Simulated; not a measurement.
# CuSe: one candidate structure

Where does CuSe go from the start given, structure listed in a database for this formula (P6_3/mmc, No. 194)?

Method: DFT r2SCAN, scalar-relativistic, plane waves, PAW.

1 further run of the same task is left out (it didn't finish).

### 1 The system as given

The structure is hexagonal, space group P6_3/mmc (No. 194). The conventional cell has a = 4.021 Å, b = 4.021 Å, c = 17.485 Å, α = 90.00°, β = 90.00°, γ = 120.00°. Around Cu (site symmetry -6m2) lie 3 Se at 2.32 Å. Cu (site symmetry 3m) has 4 Se at 2.42 to 2.49 Å as nearest neighbours. Around Se (site symmetry -6m2) lie 5 Cu at 2.32 to 2.49 Å. Se (site symmetry 3m) is surrounded by 3 Cu at 2.42 Å and 1 Se at 2.43 Å.

Coordinates:

```cif
data_structure
_symmetry_space_group_name_H-M 'P 1'
_symmetry_Int_Tables_number 1
_cell_length_a 4.0208
_cell_length_b 4.0208
_cell_length_c 17.4846
_cell_angle_alpha 90.000
_cell_angle_beta 90.000
_cell_angle_gamma 120.000
_cell_volume 244.81
loop_
_atom_site_label
_atom_site_type_symbol
_atom_site_fract_x
_atom_site_fract_y
_atom_site_fract_z
_atom_site_occupancy
Cu1 Cu 0.66667 0.33333 0.25000 1
Cu2 Cu 0.33333 0.66667 0.75000 1
Cu3 Cu 0.66667 0.33333 0.60774 1
Cu4 Cu 0.33333 0.66667 0.10774 1
Cu5 Cu 0.33333 0.66667 0.39226 1
Cu6 Cu 0.66667 0.33333 0.89226 1
Se1 Se 0.66667 0.33333 0.75000 1
Se2 Se 0.33333 0.66667 0.25000 1
Se3 Se 0.00000 0.00000 0.56946 1
Se4 Se 0.00000 0.00000 0.06946 1
Se5 Se 0.00000 0.00000 0.43054 1
Se6 Se 0.00000 0.00000 0.93054 1
```

### 2 Probe: one point at the start

Contents of input.yaml:

```yaml
crystal:
  lattice:
    - [4.020849461, 0.0, 0.0]
    - [-2.0104247305, 3.482157778, 0.0]
    - [0.0, 0.0, 17.484592]
  atoms:
    - { symbol: Cu, position: [0.66666667, 0.33333333, 0.25], spin: 1.0 }
    - { symbol: Cu, position: [0.33333333, 0.66666667, 0.75], spin: 1.0 }
    - { symbol: Cu, position: [0.66666667, 0.33333333, 0.607737], spin: 1.0 }
    - { symbol: Cu, position: [0.33333333, 0.66666667, 0.107737], spin: 1.0 }
    - { symbol: Cu, position: [0.33333333, 0.66666667, 0.392263], spin: 1.0 }
    - { symbol: Cu, position: [0.66666667, 0.33333333, 0.892263], spin: 1.0 }
    - { symbol: Se, position: [0.66666667, 0.33333333, 0.75] }
    - { symbol: Se, position: [0.33333333, 0.66666667, 0.25] }
    - { symbol: Se, position: [0.0, 0.0, 0.569457] }
    - { symbol: Se, position: [0.0, 0.0, 0.069457] }
    - { symbol: Se, position: [0.0, 0.0, 0.430543] }
    - { symbol: Se, position: [0.0, 0.0, 0.930543] }
basis:
  ecutwfc: 500
kpoints:
  mp_grid: { grid: [6, 6, 1] }
hamiltonian:
  xc: r2scan
scf:
  occupations: { method: gaussian, width: 0.1 }
  lower_state_search: "off"
output:
  forces: true
  stress: true
  eigenvalues: true
  populations: true
magnetization:
  spin_polarized: true
```

The run is started by

```console
dft run input.yaml --threads 4 --pin off --max-ram 10240MiB --backend cpu --events-out ev --progress --plain --runs-dir out
```

Standard output, cut to the lines that bear on the results:

```text
[...]
this state was not tested for a lower state beside it, because the mixer in use, unlike msr1, does not test its closes by its own steps (another_mixer; see scf.mixing.algorithm and scf.lower_state_search)
SCF converged after 20 iterations
Magnetization: -0.0001 μB (104.9999 up, 105.0001 down)
Absolute magnetization: 0.0001 μB (∫|ρ↑−ρ↓|, with the PAW one-centre terms)
Spin contamination: 0.0000 ħ² per cell (⟨S²⟩ above its minimum at these occupations)
[...]
Free energy (F): -72658.288194 eV
[...]
E sigma→0 (E₀):  -72658.274043 eV
Entropy (-TS):   -0.028301 eV (-2.358 meV/atom)
Fermi energy:    9.006561 eV
[...]
--- Forces (eV/Å), atoms counted from 1 ---
  atom   1  Cu    -0.00000000     0.00000000     0.00000000
  atom   2  Cu    -0.00000000    -0.00000000     0.00000000
  atom   3  Cu     0.00000000    -0.00000000     0.04975208
  atom   4  Cu     0.00000000     0.00000000     0.04975208
  atom   5  Cu     0.00000000     0.00000000    -0.04975208
  atom   6  Cu    -0.00000000    -0.00000000    -0.04975208
  atom   7  Se     0.00000000     0.00000000     0.00000000
  atom   8  Se    -0.00000000    -0.00000000     0.00000000
[...]
--- Stress (GPa, compression-positive) ---
       -1.747474       0.000000       0.000000
       -0.000000      -1.747474       0.000000
        0.000000       0.000000      -1.842906
  P = ⅓ Tr σ = -1.7793 GPa (-17.793 kbar)
--- Band table (eV; the first three rows and the last of 14) ---
[...]
--- Löwdin populations: 12 sites ---
  site symbol       q [e]    m [muB]
     0     Cu     18.4048    -0.0000
     1     Cu     18.4048    -0.0000
     2     Cu     18.3709    -0.0000
     3     Cu     18.3709    -0.0000
     4     Cu     18.3709    -0.0000
     5     Cu     18.3709    -0.0000
     6     Se     16.7311    -0.0000
     7     Se     16.7311    -0.0000
     8     Se     16.3293    -0.0000
     9     Se     16.3293    -0.0000
    10     Se     16.3293    -0.0000
    11     Se     16.3293    -0.0000
  spilling = 0.004415 (of n_electrons = 210.000000)
```

Wall time 19 s (4 threads of Intel Xeon 6975P-C (Granite Rapids), shared host); peak memory 1.8 GiB.

Per atom:

| atom | Löwdin electrons |
| --- | --- |
| Cu1 | 18.40 |
| Cu2 | 18.40 |
| Cu3 | 18.37 |
| Cu4 | 18.37 |
| Cu5 | 18.37 |
| Cu6 | 18.37 |
| Se7 | 16.73 |
| Se8 | 16.73 |
| Se9 | 16.33 |
| Se10 | 16.33 |
| Se11 | 16.33 |
| Se12 | 16.33 |

The Löwdin counts miss 0.93 of the 210 electrons, which the atomic orbitals do not span, so they are no charges.

From the probe: pressure -1.8 GPa, largest force 0.16 eV/Å, gap on this mesh none (metal). By this gap the next run takes a mesh of 12×12×2.

### 3 The relaxation

Contents of input.yaml:

```yaml
crystal:
  lattice:
    - [4.020849461, 0.0, 0.0]
    - [-2.0104247305, 3.482157778, 0.0]
    - [0.0, 0.0, 17.484592]
  atoms:
    - { symbol: Cu, position: [0.66666667, 0.33333333, 0.25] }
    - { symbol: Cu, position: [0.33333333, 0.66666667, 0.75] }
    - { symbol: Cu, position: [0.66666667, 0.33333333, 0.607737] }
    - { symbol: Cu, position: [0.33333333, 0.66666667, 0.107737] }
    - { symbol: Cu, position: [0.33333333, 0.66666667, 0.392263] }
    - { symbol: Cu, position: [0.66666667, 0.33333333, 0.892263] }
    - { symbol: Se, position: [0.66666667, 0.33333333, 0.75] }
    - { symbol: Se, position: [0.33333333, 0.66666667, 0.25] }
    - { symbol: Se, position: [0.0, 0.0, 0.569457] }
    - { symbol: Se, position: [0.0, 0.0, 0.069457] }
    - { symbol: Se, position: [0.0, 0.0, 0.430543] }
    - { symbol: Se, position: [0.0, 0.0, 0.930543] }
basis:
  ecutwfc: 500
kpoints:
  mp_grid: { grid: [12, 12, 2] }
hamiltonian:
  xc: r2scan
scf:
  occupations: { method: gaussian, width: 0.1 }
output:
  forces: true
  stress: true
  eigenvalues: true
relax:
  adjacent_minimum: "off"
  f_tol: 0.01
  max_steps: 80
  cell: { stress_tol: 0.05 }
```

The run is started by

```console
dft run input.yaml --threads 4 --pin off --max-ram 10240MiB --backend cpu --events-out ev --progress --plain --runs-dir out
```

Standard output:

```text
Warning: RAYON_NUM_THREADS=4 ignored (pool sized by the plan → 4); use --threads N
Engine: dft, x86_64-unknown-linux-gnu
Pseudopotentials: kind: paw
Pseudopotential: Cu, paw, valence charge 19, recommended cutoff 500 eV (meta_gga), Cu.paw
Pseudopotential: Se, paw, valence charge 16, recommended cutoff 500 eV (meta_gga), Se.paw
Functional definition: r2SCAN
  parameter k0 = 0.174
  parameter k1 = 0.065
  parameter a1 = 4.9479
  exchange = r2scan_x(k0 = k0, k1 = k1, a1 = a1)
  correlation = r2scan_c
Crystal: 12 atoms, lattice volume = 244.806 Å³
Basis set: ecut = 500 eV, 6285 PW (Γ), exchange–correlation on 120×120×512 points (64 copies of the dense FFT grid, shifted against one another)
Bands: 126, of which v1, the nominal top of the filled ones, is band 105 counted from 1 (104 counted from 0)
Symmetry: 24 space group operations
Space group: P63/mmc (ITA 194), of the structure as read, at distance tolerance 6.3e-5 Å
k-points: 38 of 288
Non-local potential: Cu, projectors of the file, l = 0: 3, l = 1: 2, l = 2: 3, l = 3: 1
Non-local potential: Se, projectors of the file, l = 0: 2, l = 1: 2, l = 2: 3, l = 3: 1
PAW form: soft (Blöchl's): semilocal exchange-correlation on the pseudo side does not see the compensation charge
PAW frozen core: Cu, regenerated for the run's functional (the file was generated under x = pbe(κ = 0.804, μ = 0.2195149727645171), c = pbe(β = 0.06672455060314922))
PAW frozen core: Se, regenerated for the run's functional (the file was generated under x = pbe(κ = 0.804, μ = 0.2195149727645171), c = pbe(β = 0.06672455060314922))
PAW one-centre angular grid: Cu, 590 points (default); XC on 160 Gauss nodes
PAW one-centre angular grid: Se, 590 points (default); XC on 160 Gauss nodes
Initial density: superposition of atomic densities (neutral atoms: chi_scale 0, normalization atom), corrected by the library's trained network
Initial wavefunctions: pseudopotential atomic-orbital guess
Functional: x = r2scan, c = r2scan; τ floored in thin density (d = 2e-4 eV/Å³)
SCF iter   1: F=—  HF=-72658.487306 eV  |F-HF|=—  |Δ(HF+E_count)|=         —  Δρ=2.69e-2  dr2=1.30e0  dr2_τ=2.06e-2  ethr=1.77e-3  ⟨swp⟩=5.0  Hψ=16202  notcnv=0  defer=123
preconditioner: auto → LDOS  [metal: Δε(μ)=0.008 eV  Ē_g=9.849 eV  σ=0.100 eV  W_gap=0.04  n_scr=80 (ndim 8)  ℏωp=24.0 eV  f_vac=0.116  D(μ)=4.32/eV (n_scr^D=8)  β→1.0]
SCF iter   2: F=—  HF=-72658.561297 eV  |F-HF|=—  |Δ(HF+E_count)|=   7.40e-2  Δρ=2.32e-2  dr2=6.89e-1  dr2_τ=6.73e-3  ethr=6.21e-4  ⟨swp⟩=2.3  Hψ=9593  notcnv=0  defer=550
SCF iter   3: F=—  HF=-72658.335999 eV  |F-HF|=—  |Δ(HF+E_count)|=   2.25e-1  Δρ=5.10e-3  dr2=5.95e-2  dr2_τ=8.32e-4  ethr=3.28e-4  ⟨swp⟩=2.0  Hψ=8248  notcnv=0  defer=550
SCF iter   4: F=—  HF=-72658.328455 eV  |F-HF|=—  |Δ(HF+E_count)|=   7.54e-3  Δρ=1.71e-3  dr2=7.32e-3  dr2_τ=1.34e-4  ethr=2.83e-5  ⟨swp⟩=1.1  Hψ=5517  notcnv=0  defer=543
SCF iter   5: F=—  HF=-72658.327603 eV  |F-HF|=—  |Δ(HF+E_count)|=   8.52e-4  Δρ=4.90e-4  dr2=1.16e-3  dr2_τ=1.55e-5  ethr=3.48e-6  ⟨swp⟩=2.0  Hψ=5965  notcnv=0  defer=543
SCF iter   6: F=—  HF=-72658.327350 eV  |F-HF|=—  |Δ(HF+E_count)|=   2.52e-4  Δρ=1.17e-4  dr2=2.29e-5  dr2_τ=6.20e-7  ethr=5.51e-7  ⟨swp⟩=2.0  Hψ=6119  notcnv=0  defer=543
SCF iter   7: F=—  HF=-72658.327624 eV  |F-HF|=—  |Δ(HF+E_count)|=   2.73e-4  Δρ=2.79e-5  dr2=1.01e-6  dr2_τ=5.98e-8  ethr=1.09e-8  ⟨swp⟩=2.0  Hψ=6553  notcnv=0  defer=543
SCF iter   8: F=—  HF=-72658.327624 eV  |F-HF|=—  |Δ(HF+E_count)|=   4.90e-7  Δρ=9.26e-6  dr2=1.47e-7  dr2_τ=2.56e-9  ethr=4.76e-11  ⟨swp⟩=9.9  Hψ=24591  notcnv=0
SCF iter   9: F=-72658.327624 eV  HF=-72658.327624 eV  |F-HF|=1.39e-8  |Δ(HF+E_count)|=   4.79e-9  Δρ=2.98e-6  dr2=1.72e-8  dr2_τ=4.34e-10  ethr=4.76e-11  ⟨swp⟩=3.5  Hψ=13173  notcnv=0
SCF 1 converged in 9 iterations: F = -72658.327624 eV  dr2 = 1.72e-8
relax step   1: F+E_penalty+E_count = -72658.32762398 eV  Δ(F+E_penalty+E_count) = +0.000e0 eV  max|allowed force component| = 1.122e-1 eV/Å  Δτ_max = 0.0000 Å  P = -1.817 GPa  Ω = 244.806 Å³  (9 SCF iters, dr2 threshold 1.00e-7 eV, accepted)
[... 13 lines left out ...]
relax step   2: F+E_penalty+E_count = -72658.36179228 eV  Δ(F+E_penalty+E_count) = -3.417e-2 eV  max|allowed force component| = 2.217e-2 eV/Å  Δτ_max = 0.0042 Å  P = -0.478 GPa  Ω = 240.281 Å³  energy of the carried Pulay correction = +1.214e-3 eV  (6 SCF iters, dr2 threshold 1.20e-6 eV, accepted)
[... 11 lines left out ...]
relax step   3: F+E_penalty+E_count = -72658.36530188 eV  Δ(F+E_penalty+E_count) = -3.510e-3 eV  max|allowed force component| = 5.324e-3 eV/Å  Δτ_max = 0.0054 Å  P = +0.019 GPa  Ω = 238.726 Å³  energy of the carried Pulay correction = +1.637e-3 eV  (6 SCF iters, dr2 threshold 1.02e-6 eV, accepted)
[... 11 lines left out ...]
relax step   4: F+E_penalty+E_count = -72658.36380955 eV  Δ(F+E_penalty+E_count) = +1.492e-3 eV  max|allowed force component| = 5.566e-3 eV/Å  Δτ_max = 0.0000 Å  P = +0.011 GPa  Ω = 238.726 Å³  stress off target by 2.13e-2 GPa  SCF on the basis re-selected at this cell (its energy is not comparable with the rows above)  (7 SCF iters)
basis re-selected at this cell: Δ(F+E_penalty+E_count) = +1.492e-3 eV, ΔP = -0.008 GPa vs the last step (what re-selecting the basis moved, of the pressure what is left beyond the Pulay correction that the steps carried, after the strain that the cell walked since its last selection, with what the two solves' SCF thresholds leave and, on support functions, any second-order correction that the steps lacked; it is no measure of the basis error at this ecutwfc). This SCF's stress stands 2.13e-2 GPa from its target on what of the cell is left free (relax.cell.stress_tol is 5.00e-2 GPa) and its largest allowed force component is 5.57e-3 eV/Å (relax.f_tol is 1.00e-2 eV/Å): within both
SCF converged after 7 iterations
Free energy (F): -72658.363810 eV
Harris-Foulkes:  -72658.363810 eV  (|F-HF|=5.82e-11)
Internal energy: -72658.341280 eV  (E = F + TS)
E sigma→0 (E₀):  -72658.352545 eV
Entropy (-TS):   -0.022530 eV (-1.877 meV/atom)
Fermi energy:    9.467647 eV
--- Per-component energies (eV) ---
  E_band       = -5339.778835
  E_kinetic    = 2507.485231
  E_local      = -45844.682832  (includes V_loc(G=0)·N_el)
  E_nonlocal   = -1151.292674
  E_hartree    = 21106.359646
  E_xc         = -1083.737722
  E_vxc        = -1369.042968  (∫ρ·V_xc dr)
  E_paw        = -21658.802786  (= ΣΔE_a)
  E_vpaw       = -1778.384415  (= ΣTr[D̂ρ^β])
  E_aug_tail   = -0.000359  (compensation charges beyond the density's cutoff)
  E_vtau       = 83.420642  (kinetic-family band-sum trace: ∫τ·v_τ [+ j·A + Jᵃ·Aᵃ] dr)
  E_ewald      = -26521.274514
  E_core_change = -12.395269  (= ΣΔE_core)
  E_smearing   = -0.022530  (= −TS)
  E_closure    = -0.000000  (closes the sum)
  Σ components = -72658.363810   (vs F -72658.363810, Δ=0.00e0)
--- Forces (eV/Å), atoms counted from 1 ---
  atom   1  Cu    -0.00000000    -0.00000000     0.00000000
  atom   2  Cu    -0.00000000     0.00000000    -0.00000000
  atom   3  Cu     0.00000000     0.00000000    -0.00116058
  atom   4  Cu    -0.00000000    -0.00000000    -0.00116058
  atom   5  Cu     0.00000000    -0.00000000     0.00116058
  atom   6  Cu    -0.00000000     0.00000000     0.00116058
  atom   7  Se     0.00000000    -0.00000000     0.00000000
  atom   8  Se     0.00000000     0.00000000    -0.00000000
  atom   9  Se    -0.00000000    -0.00000000     0.00556619
  atom  10  Se     0.00000000     0.00000000     0.00556619
  atom  11  Se     0.00000000     0.00000000    -0.00556619
  atom  12  Se    -0.00000000    -0.00000000    -0.00556619
  max |Σ_I F_I| component: 1.55e-16 eV/Å
--- Stress (GPa, compression-positive) ---
        0.021307      -0.000000      -0.000000
        0.000000       0.021307      -0.000000
       -0.000000      -0.000000      -0.008270
  P = ⅓ Tr σ = 0.0114 GPa (0.114 kbar)
--- Band table (eV; the first three rows and the last of 38) ---
  k-point 0: bands = ["-106.3862", "-106.3862", "-106.3862", "-106.3862", "-106.3684", "-106.3684", "-62.2820", "-62.2820", "-62.2820", "-62.2820", "-62.2463", "-62.2463", "-62.2463", "-62.2463", "-62.2463", "-62.2463", "-62.2463", "-62.2463", "-62.1983", "-62.1983", "-62.1983", "-62.1983", "-62.0779", "-62.0779", "-39.7808", "-39.7808", "-39.7055", "-39.7055", "-39.6940", "-39.6940", "-39.6940", "-39.6940", "-39.6709", "-39.6709", "-39.6709", "-39.6709", "-39.5243", "-39.5243", "-39.5243", "-39.5243", "-39.5220", "-39.5220", "-39.5220", "-39.5220", "-39.1291", "-39.1291", "-39.1199", "-39.1199", "-39.1199", "-39.1199", "-39.1155", "-39.1155", "-39.1155", "-39.1155", "-6.1148", "-6.0724", "-4.9993", "-4.8433", "-3.7449", "-3.5869", "3.1474", "3.7142", "4.5637", "5.0094", "5.0094", "5.0097", "5.0097", "5.1600", "5.1964", "5.1964", "5.1991", "5.1991", "5.7724", "5.7724", "5.7791", "5.7791", "7.0944", "7.0944", "7.1222", "7.1222", "7.1507", "7.1787", "7.2006", "7.2006", "7.2037", "7.2296", "7.2296", "7.2987", "7.2987", "7.3065", "7.3065", "7.3443", "7.8696", "8.8515", "9.0673", "9.0673", "9.1170", "9.1170", "9.8724", "9.8724", "10.0013", "10.1672", "10.1672", "10.2555", "10.2555", "10.5223", "10.5223", "11.7069", "11.7848", "11.8651", "12.3794", "12.8679", "13.5068", "14.2020", "15.4751", "15.8640", "15.8640", "16.0979", "16.0979", "16.2548", "16.2548", "16.5423", "16.5423", "16.5590", "16.5590", "16.7772"]
[... 3 lines left out ...]
--- Relaxed structure (3 steps of the walk, 3 accepted, 1 SCFs on fresh bases) ---
  F+E_penalty+E_count = -72658.36380955 eV   max|allowed force component| = 5.566e-3 eV/Å   (the final SCF, on the basis selected at the relaxed cell)
  cell:  # Å, volume = 238.7259 Å³
    - [3.9848722367376266, 0.0, 0.0]
    - [-1.9924361183688133, 3.4510005878501024, 0.0]
    - [0.0, 0.0, 17.359615725358836]
  atoms:
    - { symbol: Cu, position: [0.6666666666666666, 0.3333333333333333, 0.25] }
    - { symbol: Cu, position: [0.3333333333333333, 0.6666666666666666, 0.75] }
    - { symbol: Cu, position: [0.6666666666666666, 0.3333333333333333, 0.6078901416110631] }
    - { symbol: Cu, position: [0.3333333333333333, 0.6666666666666666, 0.10789014161106307] }
    - { symbol: Cu, position: [0.3333333333333333, 0.6666666666666666, 0.3921098583889369] }
    - { symbol: Cu, position: [0.6666666666666666, 0.3333333333333333, 0.8921098583889369] }
    - { symbol: Se, position: [0.6666666666666666, 0.3333333333333333, 0.75] }
    - { symbol: Se, position: [0.3333333333333333, 0.6666666666666666, 0.25] }
    - { symbol: Se, position: [1.3318043354663643e-33, -7.889145893391126e-34, 0.5692323107251789] }
    - { symbol: Se, position: [-1.8513535669687667e-33, 7.320697211686216e-34, 0.06923231072517896] }
    - { symbol: Se, position: [-1.7054300831558865e-33, 9.440857159666693e-34, 0.430767689274821] }
    - { symbol: Se, position: [1.364734611757796e-33, -7.889145893391126e-34, 0.9307676892748211] }
```

Wall time 76 s (4 threads of Intel Xeon 6975P-C (Granite Rapids), shared host); peak memory 2.1 GiB.

Step by step:

| step | energy from step 1 (eV/cell) | largest force component (eV/Å) | pressure (GPa) | volume (Å³) |
| --- | --- | --- | --- | --- |
| 1 | 0.0000 | 0.1122 | -1.82 | 244.81 |
| 2 | -0.0342 | 0.0222 | -0.48 | 240.28 |
| 3 | -0.0377 | 0.0053 | 0.02 | 238.73 |
| 4 | -0.0362 | 0.0056 | 0.01 | 238.73 |

Step 1 is the start. Step 4 repeats the geometry before it on a plane-wave basis chosen anew for that cell, so its energy need not be comparable with the rows above.

|  | before | after | change |
| --- | --- | --- | --- |
| a (Å) | 4.021 | 3.985 | -0.9 % |
| b (Å) | 4.021 | 3.985 | -0.9 % |
| c (Å) | 17.485 | 17.360 | -0.7 % |
| volume (Å³/atom) | 20.40 | 19.89 | -2.5 % |
| shortest distance (Å) | 2.321 | 2.301 | -0.9 % |
| space group (0.01 Å) | P6_3/mmc | P6_3/mmc | same |

The run keeps the 24 symmetry operations of the start, so it could not have lowered the symmetry.

(Part 1 of 2 ends here.)
